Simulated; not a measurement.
# CoIr (P-6m2): notebook

Runs on CoIr. Level: PBEsol. Tasks: single point, relaxation of cell and atoms.

All numbers are computed with an electronic-structure code; they aren't measurements. Logs are shortened: lines on timing, memory, paths and dates and some standing lists are left out, and cuts for length are marked.

### Step 1. The structure

It takes space group P-6m2 (No. 187, hexagonal). Conventional cell: a = 2.675 Å, b = 2.675 Å, c = 4.103 Å, α = 90.00°, β = 90.00°, γ = 120.00°. Ir (site symmetry -6m2) is surrounded by 6 Co at 2.57 Å and 6 Ir at 2.67 Å. Co (site symmetry -6m2) is surrounded by 6 Ir at 2.57 Å and 6 Co at 2.67 Å.

The cell comes from a database or a generator and needn't be the stable form of this composition.

### Step 2. Single point, PBEsol, collinear spin, ferromagnetic start

Input file input.yaml:

```yaml
crystal:
  lattice:
    - [2.6746398389, 0.0, 0.0]
    - [-1.3373199195, 2.3163060465, 0.0]
    - [0.0, 0.0, 4.102521]
  atoms:
    - { symbol: Ir, position: [0.6666666667, 0.3333333333, 0.5], spin: 2.1 }
    - { symbol: Co, position: [0.0, 0.0, 0.0], spin: 3.5 }
hamiltonian:
  xc: pbesol
  pseudopotentials: { kind: paw }
magnetization:
  spin_polarized: true
kpoints:
  mp_grid: { grid: [11, 11, 7] }
scf:
  occupations: { method: fermi_dirac, width: 0.05 }
output:
  forces: true
  stress: true
  eigenvalues: true
```

Potentials or basis: built-in PAW.

Started as:

```console
$ dft run input.yaml --threads 2 --pin off --max-ram 5632MiB --backend cpu --events-out ev --progress --plain --runs-dir out
```

The program printed:

```text
Warning: where an SCF of this run starts from atoms to list the orders of its open shells, Co (site 1, from 0) starts with 3.00 μB on its 3d shell, in the place of the 3.50 μB that the deck gives it: its open shells can hold no more by Hund's first rule. To start from spheres of the given moment, type scf.initial_density.shell_occupations: []
Warning: RAYON_NUM_THREADS=2 ignored (pool sized by the plan → 2); use --threads N
Engine: dft, aarch64-unknown-linux-gnu
Pseudopotentials: kind: paw
Pseudopotential: Ir, paw, valence charge 17, recommended cutoff 420 eV (normal), Ir.paw
Pseudopotential: Co, paw, valence charge 17, recommended cutoff 420 eV (normal), Co.paw
Functional definition: PBEsol
  exchange = pbesol_x
  correlation = pbesol_c
Crystal: 2 atoms, lattice volume = 25.416 Å³
Basis set: ecut = 420 eV, 523 PW (Γ), exchange–correlation on 36×36×60 points (8 copies of the dense FFT grid, shifted against one another)
Bands: 24, of which v1, the nominal top of the filled ones, is band 17 counted from 1 (16 counted from 0)
Symmetry: 12 space group operations
Space group: P-6m2 (ITA 187), of the structure as read, at distance tolerance 2.9e-5 Å
Magnetic group: BNS 187.209 (UNI 1439), of the structure as read, at distance tolerance 2.9e-5 Å
k-points: 64 of 847 (time reversal used)
Non-local potential: Ir, projectors of the file, l = 0: 3, l = 1: 2, l = 2: 2, l = 3: 1
Non-local potential: Co, projectors of the file, l = 0: 3, l = 1: 2, l = 2: 3, l = 3: 1
PAW form: soft (Blöchl's): semilocal exchange-correlation on the pseudo side does not see the compensation charge
PAW frozen core: Ir, regenerated for the run's functional, and the local potential with it (the file was generated under x = pbe(κ = 0.804, μ = 0.2195149727645171), c = pbe(β = 0.06672455060314922))
PAW frozen core: Co, regenerated for the run's functional, and the local potential with it (the file was generated under x = pbe(κ = 0.804, μ = 0.2195149727645171), c = pbe(β = 0.06672455060314922))
PAW one-centre angular grid: Ir, 590 points (default); XC on 64 Gauss nodes
PAW one-centre angular grid: Co, 590 points (default); XC on 64 Gauss nodes
Initial density: superposition of atomic densities (chi_scale 0.1, normalization cell)
Starting moments: Σ|m| = 5.6 μB on 2 of 2 sites
Initial wavefunctions: pseudopotential atomic-orbital guess
Functional: x = pbesol(κ = 0.804, μ = 0.12345679012345678), c = pbesol(β = 0.046)
SCF iter   1: F=—  HF=-16892.100880 eV  |F-HF|=—  |Δ(HF+E_count)|=         —  Δρ=1.40e-1 (↑1.40e-1 ↓6.82e-2)  dr2=1.50e0  dr2_m=2.30e0  M=2.204 μB ∫|m|=2.264 μB  β_m=0.30  ethr=3.10e-3  ⟨swp⟩=5.2  Hψ=11773  notcnv=0
Mixer restart at iter 1: flushing history
preconditioner: auto → none  [metal: Δε(μ)=0.003 eV  Ē_g=11.061 eV  σ=0.050 eV  W_gap=0.02  n_scr=8 (ndim 8)  ℏωp=31.2 eV  f_vac=0.000  D(μ)=2.60/eV (n_scr^D=34)  sad-step TF]
SCF iter   2: F=—  HF=-16891.466550 eV  |F-HF|=—  |Δ(HF+E_count)|=   6.34e-1  Δρ=8.56e-2 (↑8.56e-2 ↓6.64e-2)  dr2=4.80e-1  dr2_m=1.28e0  M=2.111 μB ∫|m|=2.186 μB  β_m=0.57  ethr=3.10e-3  ⟨swp⟩=2.0  Hψ=4775  notcnv=0  defer=135
SCF iter   3: F=—  HF=-16892.502151 eV  |F-HF|=—  |Δ(HF+E_count)|=    1.04e0  Δρ=8.27e-2 (↑7.63e-2 ↓8.27e-2)  dr2=5.57e0  dr2_m=1.92e-2  M=2.217 μB ∫|m|=2.337 μB  β_m=0.39  ethr=1.41e-3  ⟨swp⟩=3.1  Hψ=6652  notcnv=0  defer=135  recentre
SCF iter   4: F=—  HF=-16891.851731 eV  |F-HF|=—  |Δ(HF+E_count)|=   6.50e-1  Δρ=2.86e-2 (↑1.57e-2 ↓2.86e-2)  dr2=6.65e-2  dr2_m=1.08e-1  M=1.883 μB ∫|m|=2.010 μB  β_m=0.45  ethr=1.41e-3  ⟨swp⟩=3.0  Hψ=7574  notcnv=0  defer=130
SCF iter   5: F=—  HF=-16891.946924 eV  |F-HF|=—  |Δ(HF+E_count)|=   9.52e-2  Δρ=1.42e-2 (↑3.99e-3 ↓1.42e-2)  dr2=3.16e-2  dr2_m=1.66e-2  M=1.777 μB ∫|m|=1.913 μB  β_m=0.73  ethr=1.96e-4  ⟨swp⟩=2.0  Hψ=5431  notcnv=0  defer=128
SCF iter   6: F=—  HF=-16891.943934 eV  |F-HF|=—  |Δ(HF+E_count)|=   2.99e-3  Δρ=1.20e-3 (↑1.20e-3 ↓8.09e-4)  dr2=5.33e-4  dr2_m=7.38e-5  M=1.774 μB ∫|m|=1.899 μB  β_m=0.68  ethr=9.29e-5  ⟨swp⟩=2.0  Hψ=4187  notcnv=0  defer=128
SCF iter   7: F=—  HF=-16891.944245 eV  |F-HF|=—  |Δ(HF+E_count)|=   3.11e-4  Δρ=7.08e-4 (↑5.39e-4 ↓7.08e-4)  dr2=2.77e-4  dr2_m=1.18e-5  M=1.780 μB ∫|m|=1.904 μB  β_m=0.84  ethr=1.57e-6  ⟨swp⟩=2.0  Hψ=4331  notcnv=0  defer=126
SCF iter   8: F=—  HF=-16891.944316 eV  |F-HF|=—  |Δ(HF+E_count)|=   7.13e-5  Δρ=1.36e-4 (↑1.34e-4 ↓1.36e-4)  dr2=1.04e-5  dr2_m=4.90e-7  M=1.781 μB ∫|m|=1.905 μB  β_m=0.82  ethr=8.13e-7  ⟨swp⟩=2.1  Hψ=3525  notcnv=0  defer=126
SCF iter   9: F=—  HF=-16891.944316 eV  |F-HF|=—  |Δ(HF+E_count)|=   3.35e-7  Δρ=6.57e-5 (↑5.28e-5 ↓6.57e-5)  dr2=2.09e-6  dr2_m=1.89e-8  M=1.781 μB ∫|m|=1.905 μB  β_m=0.87  ethr=3.06e-8  ⟨swp⟩=2.0  Hψ=5264  notcnv=0  defer=126
SCF iter  10: F=—  HF=-16891.944316 eV  |F-HF|=—  |Δ(HF+E_count)|=   1.56e-7  Δρ=8.11e-6 (↑8.11e-6 ↓4.33e-6)  dr2=1.31e-8  dr2_m=6.99e-9  M=1.781 μB ∫|m|=1.905 μB  β_m=0.90  ethr=6.15e-9  ⟨swp⟩=1.9  Hψ=3500  notcnv=0  defer=126
SCF iter  11: F=-16891.944316 eV  HF=-16891.944316 eV  |F-HF|=1.29e-8  |Δ(HF+E_count)|=   1.99e-9  Δρ=6.30e-6 (↑6.30e-6 ↓4.50e-6)  dr2=1.85e-8  dr2_m=3.88e-10  M=1.781 μB ∫|m|=1.905 μB  ethr=3.85e-11  ⟨swp⟩=5.6  Hψ=10550  notcnv=0
SCF 1 converged in 11 iterations: F = -16891.944316 eV  dr2 = 1.85e-8
SCF converged after 11 iterations
Magnetization: 1.7814 μB (17.8907 up, 16.1093 down)
Absolute magnetization: 1.9050 μB (∫|ρ↑−ρ↓|, with the PAW one-centre terms)
Spin contamination: 0.0560 ħ² per cell (⟨S²⟩ above its minimum at these occupations)
Per-site moments (μB) at R_I (Å): [(0.2477246536626249, 1.0591081675743186), (1.5847481361452975, 1.0591081675743186)]
Free energy (F): -16891.944316 eV
Harris-Foulkes:  -16891.944316 eV  (|F-HF|=1.29e-8)
Internal energy: -16891.919264 eV  (E = F + TS)
E sigma→0 (E₀):  -16891.931790 eV
Entropy (-TS):   -0.025052 eV (-12.526 meV/atom)
Fermi energy:    22.082269 eV
--- Per-component energies (eV) ---
  E_band       = -329.662712
  E_kinetic    = 1074.830556
  E_local      = -4002.489134  (includes V_loc(G=0)·N_el)
  E_nonlocal   = 533.195908
  E_hartree    = 1644.865462
  E_xc         = -423.689619
  E_vxc        = -503.468719  (∫ρ·V_xc dr)
  E_paw        = -10571.414590  (= ΣΔE_a)
  E_vpaw       = -721.451411  (= ΣTr[D̂ρ^β])
  E_aug_tail   = 0.000120  (compensation charges beyond the density's cutoff)
  E_ewald      = -5147.671671
  E_core_change = 0.453704  (= ΣΔE_core)
  E_smearing   = -0.025052  (= −TS)
  E_closure    = 0.000000  (closes the sum)
  Σ components = -16891.944316   (vs F -16891.944316, Δ=0.00e0)
--- Forces (eV/Å), atoms counted from 1 ---
  atom   1  Ir    -0.00000000    -0.00000000     0.00000000
  atom   2  Co    -0.00000000     0.00000000     0.00000000
  max |Σ_I F_I| component: 2.78e-17 eV/Å
--- Stress (GPa, compression-positive) ---
       -7.613440      -0.000000       0.000000
       -0.000000      -7.613440       0.000000
        0.000000       0.000000      -0.864969
  P = ⅓ Tr σ = -5.3639 GPa (-53.639 kbar)
--- Band table (eV; the first three rows and the last of 128) ---
  k-point 0 ↑: bands = ["-73.7004", "-70.6467", "-37.1843", "-37.0021", "-37.0021", "-27.4435", "-27.1962", "-27.1962", "11.7920", "15.3139", "18.6008", "18.6008", "19.4074", "19.6873", "19.6873", "19.7686", "19.7686", "22.1109", "22.1109", "22.1739", "29.8423", "36.9998", "42.3047", "42.7467"]
  k-point 1 ↑: bands = ["-73.7003", "-70.6468", "-37.1834", "-37.0021", "-37.0021", "-27.4461", "-27.1962", "-27.1962", "11.9854", "15.3684", "18.5079", "18.5079", "19.3271", "19.5764", "19.5764", "19.9898", "19.9898", "21.3469", "22.1164", "22.1164", "30.9256", "36.9199", "41.2406", "42.6710"]
  k-point 2 ↑: bands = ["-73.7001", "-70.6470", "-37.1813", "-37.0021", "-37.0021", "-27.4521", "-27.1963", "-27.1963", "12.4927", "15.4985", "18.3663", "18.3663", "19.0928", "19.3797", "19.3797", "19.8363", "20.4069", "20.4069", "22.0877", "22.0877", "33.1808", "36.7983", "40.1744", "42.1696"]
  k-point 63 ↓: bands = ["-71.7974", "-70.4378", "-35.3729", "-35.2309", "-35.2066", "-27.5872", "-27.4527", "-27.1238", "16.7060", "17.3723", "17.7577", "18.2991", "18.6804", "20.3217", "21.1170", "21.6167", "22.7159", "22.9868", "26.7361", "28.9157", "29.7342", "30.4042", "32.2939", "33.3243"]
```

It took 5.2 s on 2 threads of Arm Neoverse V2, shared host; peak memory 0.36 GiB.

What came out:

| Item | Value |
| --- | --- |
| Free energy | -16891.9443 eV |
| Pressure | -5.4 GPa |
| Band gap on the k mesh | none (metal or under the smearing width) |
| Net moment | 1.78 μB per cell |
| Absolute moment | 1.91 μB per cell |
| Site moments | Ir +0.25; Co +1.58 μB |

Stress tensor (GPa, compression positive):
```
-7.61  0.00  0.00
 0.00 -7.61  0.00
 0.00  0.00 -0.86
```

Levels at points of the mesh, in eV from the Fermi level:
Spin up:
```tsv
k point	band 15	band 16	band 17	band 18	band 19	band 20	band 21	band 22
(0.00, 0.00, 0.00)	-2.39	-2.31	-2.31	0.03	0.03	0.09	7.76	14.92
```
Spin down:
```csv
k point,band 14,band 15,band 16,band 17,band 18,band 19
"(0.00, 0.00, 0.00)",-1.32,-1.32,-0.85,-0.85,0.14,0.79
```

Caveat: the PAW data sets come from PBE, with cores solved anew for the run's functional, which leaves a small shift of forces and pressure. Spin-orbit coupling is left out, which matters for the levels of Ir.

### Step 3. Single point, PBEsol, non-collinear spin, random start

Input file input.yaml:

```yaml
crystal:
  lattice:
    - [2.6746398389, 0.0, 0.0]
    - [-1.3373199195, 2.3163060465, 0.0]
    - [0.0, 0.0, 4.102521]
  atoms:
    - { symbol: Ir, position: [0.6666666667, 0.3333333333, 0.5], spin: 0.52, spin_axis: [-0.313, -0.193, -0.367] }
    - { symbol: Co, position: [0.0, 0.0, 0.0], spin: 0.45, spin_axis: [-0.243, 0.262, -0.274] }
hamiltonian:
  xc: pbesol
  pseudopotentials: { kind: paw }
magnetization:
  noncollinear: true
  spin_orbit: false
kpoints:
  mp_grid: { grid: [8, 8, 5] }
scf:
  occupations: { method: fermi_dirac, width: 0.05 }
output:
  forces: true
  stress: true
  eigenvalues: true
```

Potentials or basis: built-in PAW.

Started as:

```console
$ dft run input.yaml --threads 2 --pin off --max-ram 5632MiB --backend cpu --events-out ev --progress --plain --runs-dir out
```

It took 11 s on 2 threads of Arm Neoverse V2, shared host; peak memory 0.33 GiB.

It converged, with:

```yaml
Free_energy: -16891.9615 eV
Pressure: -5.4 GPa
Band_gap_on_the_k_mesh: none (metal or under the smearing width)
Net_moment: 1.81 μB per cell
Absolute_moment: 1.93 μB per cell
```

Stress tensor (GPa, compression positive):
```
-7.90  0.00  0.00
 0.00 -7.90  0.00
 0.00  0.00 -0.52
```

Levels at points of the mesh, in eV from the Fermi level:
| k point | band 30 | band 31 | band 32 | band 33 | band 34 | band 35 | band 36 | band 37 |
| --- | --- | --- | --- | --- | --- | --- | --- | --- |
| (0.00, 0.00, 0.00) | -1.36 | -1.32 | -1.32 | -0.84 | -0.84 | 0.01 | 0.01 | 0.08 |
| (0.00, -0.50, 0.00) | -1.08 | -0.97 | 0.27 | 0.68 | 1.18 | 1.29 | 1.39 | 1.60 |

Moments on the atoms (μB; x, y, z):
```
Ir  -0.14  0.12 -0.16
Co  -0.88  0.78 -0.99
```

Caveat: the PAW data sets come from PBE, with cores solved anew for the run's functional, which leaves a small shift of forces and pressure; the starting moments weren't kept. Spin-orbit coupling is left out, which matters for the levels of Ir.

### Step 4. Relaxation of cell and atoms, PBEsol, collinear spin, ferromagnetic start

Input file input.yaml:

```yaml
crystal:
  lattice:
    - [2.6746398389, 0.0, 0.0]
    - [-1.3373199195, 2.3163060465, 0.0]
    - [0.0, 0.0, 4.102521]
  atoms:
    - { symbol: Ir, position: [0.6666666667, 0.3333333333, 0.5], spin: 0.6 }
    - { symbol: Co, position: [0.0, 0.0, 0.0], spin: 2.0 }
hamiltonian:
  xc: pbesol
  pseudopotentials: { kind: paw }
magnetization:
  spin_polarized: true
kpoints:
  mp_grid: { grid: [11, 11, 7] }
scf:
  occupations: { method: fermi_dirac, width: 0.05 }
output:
  forces: true
  stress: true
  eigenvalues: true
relax:
  f_tol: 0.01
  max_steps: 40
  cell: { stress_tol: 0.05 }
```

Started as:

```console
$ dft run input.yaml --threads 2 --pin off --max-ram 5632MiB --backend cpu --events-out ev --progress --plain --runs-dir out
```

Wall time 29 s (2 threads of Arm Neoverse V2, shared host); peak memory 0.37 GiB.

The run converged. Its results:

```
Free energy                            : -16891.9594 eV
Relaxed volume                         : 12.48 Å³/atom
Relaxed cell                           : a = 2.641 Å, b = 2.641 Å, c = 4.131 Å, α = 90.00°, β = 90.00°, γ = 120.00°
Space group after relaxing (to 0.05 Å) : P-6m2 (No. 187)
Energy gained by relaxing              : 7.5 meV/atom
Ionic steps                            : 6
Pressure after relaxing                : 0.0 GPa
Band gap on the k mesh                 : none (metal or under the smearing width)
Net moment                             : 1.75 μB per cell
Absolute moment                        : 1.87 μB per cell
Site moments                           : Ir +0.23; Co +1.56 μB
```

The path:
```
step  energy change (eV)  largest force (eV/Å)  volume (Å³)
   1              0.0000                0.0000        25.42
   2             -0.0123                0.0000        24.68
   3             -0.0153                0.0000        24.95
   4             -0.0154                0.0000        24.95
   5             -0.0154                0.0000        24.96
   6             -0.0150                0.0000        24.96
```

Final structure:
```
CELL_PARAMETERS angstrom
2.64135 0.00000 0.00000
-1.32067 2.28747 0.00000
0.00000 0.00000 4.13111
ATOMIC_POSITIONS crystal
Ir 0.66667 0.33333 0.50000
Co 0.00000 0.00000 0.00000
```

Levels at points of the mesh, in eV from the Fermi level:
Spin up:
```
           k point  band 14  band 15  band 16  band 17  band 18  band 19  band 20  band 21  band 22  band 23
(0.00, 0.00, 0.00)    -2.41    -2.41    -2.24    -2.24    -0.14     0.07     0.07     7.62    14.99    19.93
```
Spin down:
```
           k point  band 14  band 15  band 16  band 17  band 18  band 19
(0.00, 0.00, 0.00)    -1.24    -1.24    -0.88    -0.88    -0.10     0.81
```

Caveat: the plane-wave basis is chosen anew once the cell has moved, so the energies of steps on either side of that aren't comparable; the PAW data sets come from PBE, with cores solved anew for the run's functional, which leaves a small shift of forces and pressure. Spin-orbit coupling is left out, which matters for the levels of Ir.

### Step 5. The runs side by side

| task | spin | cell | k mesh | gap on the mesh (eV) | pressure (GPa) | moment (μB) |
| --- | --- | --- | --- | --- | --- | --- |
| single point | collinear, ferromagnetic start | as given | 11 × 11 × 7 | none | -5.4 | 1.78 |
| single point | non-collinear, random start | as given | 8 × 8 × 5 | none | -5.4 | 1.81 |
| relaxation of cell and atoms | collinear, ferromagnetic start | relaxed | 11 × 11 × 7 | none | 0.0 | 1.75 |

Alike in all rows: level PBEsol; potentials or basis built-in PAW; cutoff (eV) 420; smearing fermi-dirac 0.05 eV.

Caveats: the PAW data sets come from PBE, with cores solved anew for the run's functional, which leaves a small shift of forces and pressure; the starting moments weren't kept (some runs); the plane-wave basis is chosen anew once the cell has moved, so the energies of steps on either side of that aren't comparable (some runs).

Absolute energies hang on the potentials; compare differences alone.
